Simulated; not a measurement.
# PW: one candidate structure, part 2 of 2

Where does PW go from the start given, caesium chloride type (Pm-3m, No. 221)?

DFT PBE, scalar-relativistic, plane waves, PAW.

### Step 4. Relaxing cell and atoms (candidate A)

Input file input.yaml:

```yaml
crystal:
  lattice:
    - [3.0175020479, 0.0, 0.0]
    - [0.0, 3.0175020479, 0.0]
    - [0.0, 0.0, 3.0175020479]
  atoms:
    - { symbol: P, position: [0.0, 0.0, 0.0] }
    - { symbol: W, position: [0.5, 0.5, 0.5] }
basis:
  ecutwfc: 420
kpoints:
  mp_grid: { grid: [14, 14, 14] }
hamiltonian:
  xc: pbe
scf:
  occupations: { method: gaussian, width: 0.1 }
output:
  forces: true
  stress: true
  eigenvalues: true
relax:
  adjacent_minimum: "off"
  f_tol: 0.01
  max_steps: 80
  cell: { stress_tol: 0.05 }
```

The program printed:

```text
Warning: RAYON_NUM_THREADS=1 ignored (pool sized by the plan → 1); use --threads N
Engine: dft, x86_64-unknown-linux-gnu
Pseudopotentials: kind: paw
Pseudopotential: P, paw, valence charge 5, recommended cutoff 420 eV (normal), P.paw
Pseudopotential: W, paw, valence charge 14, recommended cutoff 420 eV (normal), W.paw
Functional definition: PBE
  parameter kappa = 0.804
  parameter beta = 0.06672455060314922
  exchange = pbe_x(kappa = kappa, mu = beta*pi^2/3)
  correlation = pbe_c(beta = beta)
Crystal: 2 atoms, lattice volume = 27.475 Å³
Basis set: ecut = 420 eV, 515 PW (Γ), exchange–correlation on 48×48×48 points (8 copies of the dense FFT grid, shifted against one another)
Bands: 14, of which v1, the nominal top of the filled ones, is band 10 counted from 1 (9 counted from 0)
Symmetry: 48 space group operations
Space group: Pm-3m (ITA 221), of the structure as read, at distance tolerance 3.0e-5 Å
k-points: 120 of 2744
Non-local potential: P, projectors of the file, l = 0: 2, l = 1: 2, l = 2: 2
Non-local potential: W, projectors of the file, l = 0: 3, l = 1: 2, l = 2: 2, l = 3: 1
PAW form: soft (Blöchl's): semilocal exchange-correlation on the pseudo side does not see the compensation charge
PAW one-centre angular grid: P, 110 points (default); XC on 64 Gauss nodes
PAW one-centre angular grid: W, 590 points (default); XC on 64 Gauss nodes
Initial density: superposition of atomic densities (neutral atoms: chi_scale 0, normalization atom), corrected by the library's trained network
Initial wavefunctions: pseudopotential atomic-orbital guess
Functional: x = pbe(κ = 0.804, μ = 0.2195149727645171), c = pbe(β = 0.06672455060314922)
SCF iter   1: F=—  HF=-11140.741415 eV  |F-HF|=—  |Δ(HF+E_count)|=         —  Δρ=7.58e-3  dr2=2.22e-2  ethr=1.77e-3  ⟨swp⟩=5.0  Hψ=9705  notcnv=0
preconditioner: auto → none  [metal: Δε(μ)=0.004 eV  Ē_g=9.126 eV  σ=0.100 eV  W_gap=0.02  n_scr=6 (ndim 8)  ℏωp=23.5 eV  f_vac=0.000  D(μ)=1.54/eV (n_scr^D=18)  sad-step TF]
SCF iter   2: F=—  HF=-11140.739916 eV  |F-HF|=—  |Δ(HF+E_count)|=   1.50e-3  Δρ=5.29e-3  dr2=1.28e-2  ethr=1.17e-4  ⟨swp⟩=1.0  Hψ=2640  notcnv=0
SCF iter   3: F=—  HF=-11140.737108 eV  |F-HF|=—  |Δ(HF+E_count)|=   2.81e-3  Δρ=7.27e-4  dr2=1.06e-4  ethr=6.72e-5  ⟨swp⟩=2.4  Hψ=2133  notcnv=0
SCF iter   4: F=—  HF=-11140.737113 eV  |F-HF|=—  |Δ(HF+E_count)|=   5.53e-6  Δρ=7.18e-5  dr2=5.86e-7  ethr=5.56e-7  ⟨swp⟩=2.1  Hψ=2251  notcnv=0
SCF iter   5: F=—  HF=-11140.737117 eV  |F-HF|=—  |Δ(HF+E_count)|=   3.59e-6  Δρ=1.11e-5  dr2=1.70e-8  ethr=3.08e-9  ⟨swp⟩=2.0  Hψ=2705  notcnv=0
SCF iter   6: F=-11140.737117 eV  HF=-11140.737117 eV  |F-HF|=1.29e-10  |Δ(HF+E_count)|=   1.01e-9  Δρ=1.26e-6  dr2=1.56e-10  ethr=8.96e-11  ⟨swp⟩=3.2  Hψ=6532  notcnv=0
the search or the solves at the SCF's close seem to have found levels that the self-consistency loop had missed (the run counts 1). By its estimate they hold under 1e-12 electrons; where the run keeps them, the occupations were computed again with them
SCF 1 converged in 6 iterations: F = -11140.737117 eV  dr2 = 1.56e-10
relax step   1: F+E_penalty+E_count = -11140.73711678 eV  Δ(F+E_penalty+E_count) = +0.000e0 eV  max|allowed force component| = 1.749e-29 eV/Å  Δτ_max = 0.0000 Å  P = -1.073 GPa  Ω = 27.475 Å³  (6 SCF iters, dr2 threshold 1.00e-7 eV, accepted)
Crystal: 2 atoms, lattice volume = 27.281 Å³
Initial density: handed on by an earlier stage of this run
Initial wavefunctions: those handed on with the density
iter 1 solved again at ethr=1.10e-7 eV; its pass at ethr=3.10e-3 eV (dr2=2.09e-5 eV) is discarded
SCF iter   1: F=—  HF=-11140.737383 eV  |F-HF|=—  |Δ(HF+E_count)|=         —  Δρ=2.38e-4  dr2=1.15e-5  ethr=1.10e-7  ⟨swp⟩=2.2  Hψ=10321  notcnv=0
preconditioner: auto → none  [metal: Δε(μ)=0.038 eV  Ē_g=9.159 eV  σ=0.100 eV  W_gap=0.21  n_scr=6 (ndim 8)  ℏωp=23.6 eV  f_vac=0.000  D(μ)=1.46/eV (n_scr^D=18)]
SCF iter   2: F=—  HF=-11140.737384 eV  |F-HF|=—  |Δ(HF+E_count)|=   1.28e-6  Δρ=1.07e-4  dr2=1.76e-6  ethr=6.03e-8  ⟨swp⟩=1.2  Hψ=1920  notcnv=0
iter 3 did not close the SCF: its close was put off for the readings that it lacked (scf_convergence_deferred on its scf_iter line)
SCF iter   3: F=-11140.737384 eV  HF=-11140.737384 eV  |F-HF|=2.22e-10  |Δ(HF+E_count)|=   1.99e-7  Δρ=1.08e-5  dr2=1.43e-8  ethr=9.27e-9  ⟨swp⟩=1.8  Hψ=2206  notcnv=0
iter 4 did not close the SCF: its close was put off for the readings that it lacked (scf_convergence_deferred on its scf_iter line)
SCF iter   4: F=-11140.737384 eV  HF=-11140.737384 eV  |F-HF|=3.06e-10  |Δ(HF+E_count)|=   1.64e-9  Δρ=1.18e-6  dr2=4.18e-10  ethr=7.51e-11  ⟨swp⟩=2.5  Hψ=2500  notcnv=0
iter 5 did not close the SCF: its close was put off for the readings that it lacked (scf_convergence_deferred on its scf_iter line)
SCF iter   5: F=-11140.737384 eV  HF=-11140.737384 eV  |F-HF|=5.46e-12  |Δ(HF+E_count)|=  8.73e-11  Δρ=1.16e-7  dr2=4.03e-12  ethr=2.20e-12  ⟨swp⟩=2.4  Hψ=2344  notcnv=0
SCF iter   6: F=-11140.737384 eV  HF=-11140.737384 eV  |F-HF|=1.09e-11  |Δ(HF+E_count)|=  7.28e-12  Δρ=1.85e-8  dr2=4.87e-14  ethr=1.00e-12  ⟨swp⟩=1.0  Hψ=3840  notcnv=0
SCF 2 converged in 6 iterations: F = -11140.737384 eV  dr2 = 4.87e-14
relax step   2: F+E_penalty+E_count = -11140.73738367 eV  Δ(F+E_penalty+E_count) = -2.669e-4 eV  max|allowed force component| = 2.630e-30 eV/Å  Δτ_max = 0.0000 Å  P = +0.749 GPa  Ω = 27.281 Å³  energy of the carried Pulay correction = +6.300e-5 eV  (6 SCF iters, dr2 threshold 2.00e-7 eV, accepted)
Crystal: 2 atoms, lattice volume = 27.360 Å³
iter 1 solved again at ethr=2.06e-8 eV; its pass at ethr=3.10e-3 eV (dr2=3.91e-6 eV) is discarded
SCF iter   1: F=—  HF=-11140.737540 eV  |F-HF|=—  |Δ(HF+E_count)|=         —  Δρ=9.80e-5  dr2=1.98e-6  ethr=2.06e-8  ⟨swp⟩=2.1  Hψ=10139  notcnv=0
preconditioner: auto → none  [metal: Δε(μ)=0.033 eV  Ē_g=9.135 eV  σ=0.100 eV  W_gap=0.18  n_scr=6 (ndim 8)  ℏωp=23.5 eV  f_vac=0.000  D(μ)=1.47/eV (n_scr^D=18)]
SCF iter   2: F=—  HF=-11140.737542 eV  |F-HF|=—  |Δ(HF+E_count)|=   2.73e-6  Δρ=4.40e-5  dr2=3.03e-7  ethr=1.04e-8  ⟨swp⟩=1.3  Hψ=2028  notcnv=0
iter 3 did not close the SCF: its close was put off for the readings that it lacked (scf_convergence_deferred on its scf_iter line)
SCF iter   3: F=-11140.737542 eV  HF=-11140.737542 eV  |F-HF|=1.02e-10  |Δ(HF+E_count)|=   3.44e-8  Δρ=4.44e-6  dr2=2.38e-9  ethr=1.59e-9  ⟨swp⟩=1.8  Hψ=2252  notcnv=0
iter 4 did not close the SCF: its close was put off for the readings that it lacked (scf_convergence_deferred on its scf_iter line)
SCF iter   4: F=-11140.737542 eV  HF=-11140.737542 eV  |F-HF|=5.46e-11  |Δ(HF+E_count)|=  3.53e-10  Δρ=4.90e-7  dr2=7.28e-11  ethr=1.25e-11  ⟨swp⟩=2.5  Hψ=2495  notcnv=0
iter 5 did not close the SCF: its close was put off for the readings that it lacked (scf_convergence_deferred on its scf_iter line)
SCF iter   5: F=-11140.737542 eV  HF=-11140.737542 eV  |F-HF|=3.64e-12  |Δ(HF+E_count)|=  1.64e-11  Δρ=4.42e-8  dr2=5.61e-13  ethr=1.00e-12  ⟨swp⟩=1.3  Hψ=1879  notcnv=0
SCF iter   6: F=-11140.737542 eV  HF=-11140.737542 eV  |F-HF|=7.28e-12  |Δ(HF+E_count)|=  1.82e-12  Δρ=8.63e-9  dr2=1.43e-14  ethr=1.00e-12  ⟨swp⟩=1.0  Hψ=3840  notcnv=0
SCF 3 converged in 6 iterations: F = -11140.737542 eV  dr2 = 1.43e-14
relax step   3: F+E_penalty+E_count = -11140.73754225 eV  Δ(F+E_penalty+E_count) = -1.586e-4 eV  max|allowed force component| = 1.479e-30 eV/Å  Δτ_max = 0.0000 Å  P = -0.005 GPa  Ω = 27.360 Å³  energy of the carried Pulay correction = +3.715e-5 eV  (6 SCF iters, dr2 threshold 2.00e-7 eV, accepted)
Initial wavefunctions: pseudopotential atomic-orbital guess (no wavefunctions were taken with the density)
iter 1 solved again at ethr=3.69e-9 eV; its pass at ethr=3.10e-3 eV (dr2=7.01e-7 eV) is discarded
SCF iter   1: F=—  HF=-11140.737506 eV  |F-HF|=—  |Δ(HF+E_count)|=         —  Δρ=8.19e-6  dr2=2.57e-9  ethr=3.69e-9  ⟨swp⟩=3.5  Hψ=14905  notcnv=0
preconditioner: auto → none  [metal: Δε(μ)=0.034 eV  Ē_g=9.135 eV  σ=0.100 eV  W_gap=0.19  n_scr=6 (ndim 8)  ℏωp=23.5 eV  f_vac=0.000  D(μ)=1.47/eV (n_scr^D=18)]
SCF iter   2: F=—  HF=-11140.737509 eV  |F-HF|=—  |Δ(HF+E_count)|=   3.06e-6  Δρ=4.00e-6  dr2=5.56e-10  ethr=1.35e-11  ⟨swp⟩=2.6  Hψ=2818  notcnv=0
iter 3 did not close the SCF: its close was put off for the readings that it lacked (scf_convergence_deferred on its scf_iter line)
SCF iter   3: F=-11140.737509 eV  HF=-11140.737509 eV  |F-HF|=3.64e-12  |Δ(HF+E_count)|=  4.29e-10  Δρ=2.54e-7  dr2=4.43e-12  ethr=2.92e-12  ⟨swp⟩=2.4  Hψ=2827  notcnv=0
iter 4 did not close the SCF: its close was put off for the readings that it lacked (scf_convergence_deferred on its scf_iter line)
SCF iter   4: F=-11140.737509 eV  HF=-11140.737509 eV  |F-HF|=9.09e-12  |Δ(HF+E_count)|=  1.82e-12  Δρ=3.53e-8  dr2=1.89e-13  ethr=1.00e-12  ⟨swp⟩=1.0  Hψ=1680  notcnv=0
iter 5 did not close the SCF: its close was put off for the readings that it lacked (scf_convergence_deferred on its scf_iter line)
SCF iter   5: F=-11140.737509 eV  HF=-11140.737509 eV  |F-HF|=1.82e-12  |Δ(HF+E_count)|=  7.28e-12  Δρ=1.69e-9  dr2=1.08e-15  ethr=1.00e-12  ⟨swp⟩=1.0  Hψ=1680  notcnv=0
iter 6 did not close the SCF: its close was put off for the readings that it lacked (scf_convergence_deferred on its scf_iter line)
SCF iter   6: F=-11140.737509 eV  HF=-11140.737509 eV  |F-HF|=3.64e-12  |Δ(HF+E_count)|=  1.82e-12  Δρ=5.76e-10  dr2=5.21e-17  ethr=1.00e-12  ⟨swp⟩=1.0  Hψ=1680  notcnv=0
SCF iter   7: F=-11140.737509 eV  HF=-11140.737509 eV  |F-HF|=3.64e-12  |Δ(HF+E_count)|=  1.82e-12  Δρ=1.46e-10  dr2=3.86e-18  ethr=1.00e-12  ⟨swp⟩=2.0  Hψ=4321  notcnv=0
SCF 4 converged in 7 iterations: F = -11140.737509 eV  dr2 = 3.86e-18
relax step   4: F+E_penalty+E_count = -11140.73750879 eV  Δ(F+E_penalty+E_count) = +3.345e-5 eV  max|allowed force component| = 7.659e-30 eV/Å  Δτ_max = 0.0000 Å  P = -0.006 GPa  Ω = 27.360 Å³  stress off target by 6.30e-3 GPa  SCF on the basis re-selected at this cell (its energy is not comparable with the rows above)  (7 SCF iters)
basis re-selected at this cell: Δ(F+E_penalty+E_count) = +3.345e-5 eV, ΔP = -0.001 GPa vs the last step (what re-selecting the basis moved, of the pressure what is left beyond the Pulay correction that the steps carried, after the strain that the cell walked since its last selection, with what the two solves' SCF thresholds leave and, on support functions, any second-order correction that the steps lacked; it is no measure of the basis error at this ecutwfc). This SCF's stress stands 6.30e-3 GPa from its target on what of the cell is left free (relax.cell.stress_tol is 5.00e-2 GPa) and its largest allowed force component is 7.66e-30 eV/Å (relax.f_tol is 1.00e-2 eV/Å): within both
SCF converged after 7 iterations
Free energy (F): -11140.737509 eV
Harris-Foulkes:  -11140.737509 eV  (|F-HF|=3.64e-12)
Internal energy: -11140.730146 eV  (E = F + TS)
E sigma→0 (E₀):  -11140.733827 eV
Entropy (-TS):   -0.007363 eV (-3.681 meV/atom)
Fermi energy:    19.329137 eV
--- Per-component energies (eV) ---
  E_band       = -66.819970
  E_kinetic    = 526.732801
  E_local      = -752.359300  (includes V_loc(G=0)·N_el)
  E_nonlocal   = 33.945981
  E_hartree    = 280.451212
  E_xc         = -330.975180
  E_vxc        = -303.091221  (∫ρ·V_xc dr)
  E_paw        = -9132.040653  (= ΣΔE_a)
  E_vpaw       = -132.950597  (= ΣTr[D̂ρ^β])
  E_aug_tail   = -0.000058  (compensation charges beyond the density's cutoff)
  E_ewald      = -1766.484948
  E_smearing   = -0.007363  (= −TS)
  E_closure    = 0.000000  (closes the sum)
  Σ components = -11140.737509   (vs F -11140.737509, Δ=0.00e0)
--- Forces (eV/Å), atoms counted from 1 ---
  atom   1  P      0.00000000     0.00000000     0.00000000
  atom   2  W      0.00000000    -0.00000000    -0.00000000
  max |Σ_I F_I| component: 1.52e-29 eV/Å
--- Stress (GPa, compression-positive) ---
       -0.006297      -0.000000       0.000000
       -0.000000      -0.006297       0.000000
        0.000000       0.000000      -0.006297
  P = ⅓ Tr σ = -0.0063 GPa (-0.063 kbar)
--- Band table (eV; the first three rows and the last of 120) ---
  k-point 0: bands = ["-54.6519", "-18.7800", "-18.7800", "-18.7800", "4.3835", "15.1315", "15.1315", "19.2991", "19.2991", "19.2991", "20.8658", "20.8658", "20.8658", "25.1754"]
  k-point 1: bands = ["-54.6510", "-18.8007", "-18.7782", "-18.7782", "4.4801", "15.0436", "15.1822", "18.9254", "18.9254", "19.1143", "20.8939", "21.2801", "21.2801", "25.5438"]
  k-point 2: bands = ["-54.6485", "-18.8584", "-18.7730", "-18.7730", "4.7645", "14.6551", "15.3296", "18.2626", "18.2626", "18.9403", "20.9740", "22.0733", "22.0733", "26.3030"]
  k-point 119: bands = ["-54.5985", "-19.0727", "-19.0727", "-19.0727", "11.1830", "11.8784", "11.8784", "11.8784", "22.2098", "22.2098", "22.2098", "23.4782", "23.4782", "26.9790"]
--- Relaxed structure (3 steps of the walk, 3 accepted, 1 SCFs on fresh bases) ---
  F+E_penalty+E_count = -11140.73750879 eV   max|allowed force component| = 7.659e-30 eV/Å   (the final SCF, on the basis selected at the relaxed cell)
  cell:  # Å, volume = 27.3604 Å³
    - [3.0132881465569317, 2.0864241064195054e-34, 6.419766481290786e-35]
    - [8.024708101613482e-35, 3.0132881465569317, 3.209883240645393e-35]
    - [-3.209883240645393e-35, 3.209883240645393e-35, 3.0132881465569317]
  atoms:
    - { symbol: P, position: [-4.255020463537812e-35, -6.6484694742777365e-37, -2.6593877897110946e-36] }
    - { symbol: W, position: [0.5, 0.5, 0.5] }
```

Run time: 8.5 s. Hardware: 1 thread of an x86-64 CPU, shared host; peak memory 0.38 GiB.

The steps of the relaxation:

| step | energy from step 1 (eV/cell) | largest force component (eV/Å) | pressure (GPa) | volume (Å³) |
| --- | --- | --- | --- | --- |
| 1 | 0.0000 | 0.0000 | -1.07 | 27.48 |
| 2 | -0.0003 | 0.0000 | 0.75 | 27.28 |
| 3 | -0.0004 | 0.0000 | -0.01 | 27.36 |
| 4 | -0.0004 | 0.0000 | -0.01 | 27.36 |

Step 1 is the start. Step 4 repeats the geometry before it on a plane-wave basis chosen anew for that cell, so its energy need not be comparable with the rows above.

|  | before | after | change |
| --- | --- | --- | --- |
| a (Å) | 3.018 | 3.013 | -0.1 % |
| b (Å) | 3.018 | 3.013 | -0.1 % |
| c (Å) | 3.018 | 3.013 | -0.1 % |
| volume (Å³/atom) | 13.74 | 13.68 | -0.4 % |
| shortest distance (Å) | 2.613 | 2.610 | -0.1 % |
| space group (0.01 Å) | Pm-3m | Pm-3m | same |

The run keeps the 48 symmetry operations of the start, so it could not have lowered the symmetry.

### Step 5. Results

The summary covers parts 1 to 2.

Formation energies count from the elements, computed with the same settings in runs not shown here.

Rows marked E are candidates relaxed earlier by the same steps.

| candidate | start | space group at the end | atoms | volume (Å³/atom) | energy above the lowest (meV/atom) | gap on the mesh (eV) | formation energy (eV/atom) |
| --- | --- | --- | --- | --- | --- | --- | --- |
| E1 | structure reported for this formula (Pnma, No. 62) | Pnma | 8 | 14.70 | 0.0 | 0.00 | -0.390 |
| E2 | CuAu (L1_0) type (P4/mmm, No. 123) | Pm-3m | 2 | 13.68 | 272.0 | 0.00 | -0.118 |
| A | caesium chloride type (Pm-3m, No. 221) | Pm-3m | 2 | 13.68 | 272.0 | 0.00 | -0.118 |
| E3 | nickel arsenide type (P6_3/mmc, No. 194) | P6_3/mmc | 4 | 14.58 | 412.7 | 0.00 | +0.023 |

**Reading.** E1 (Pnma) is lowest, 272 meV/atom under E2. The ranking holds among these candidates alone. With -0.39 eV/atom the lowest lies under the elements, which doesn't yet make it stable against other compounds of them. Spin-orbit coupling is left out for W.
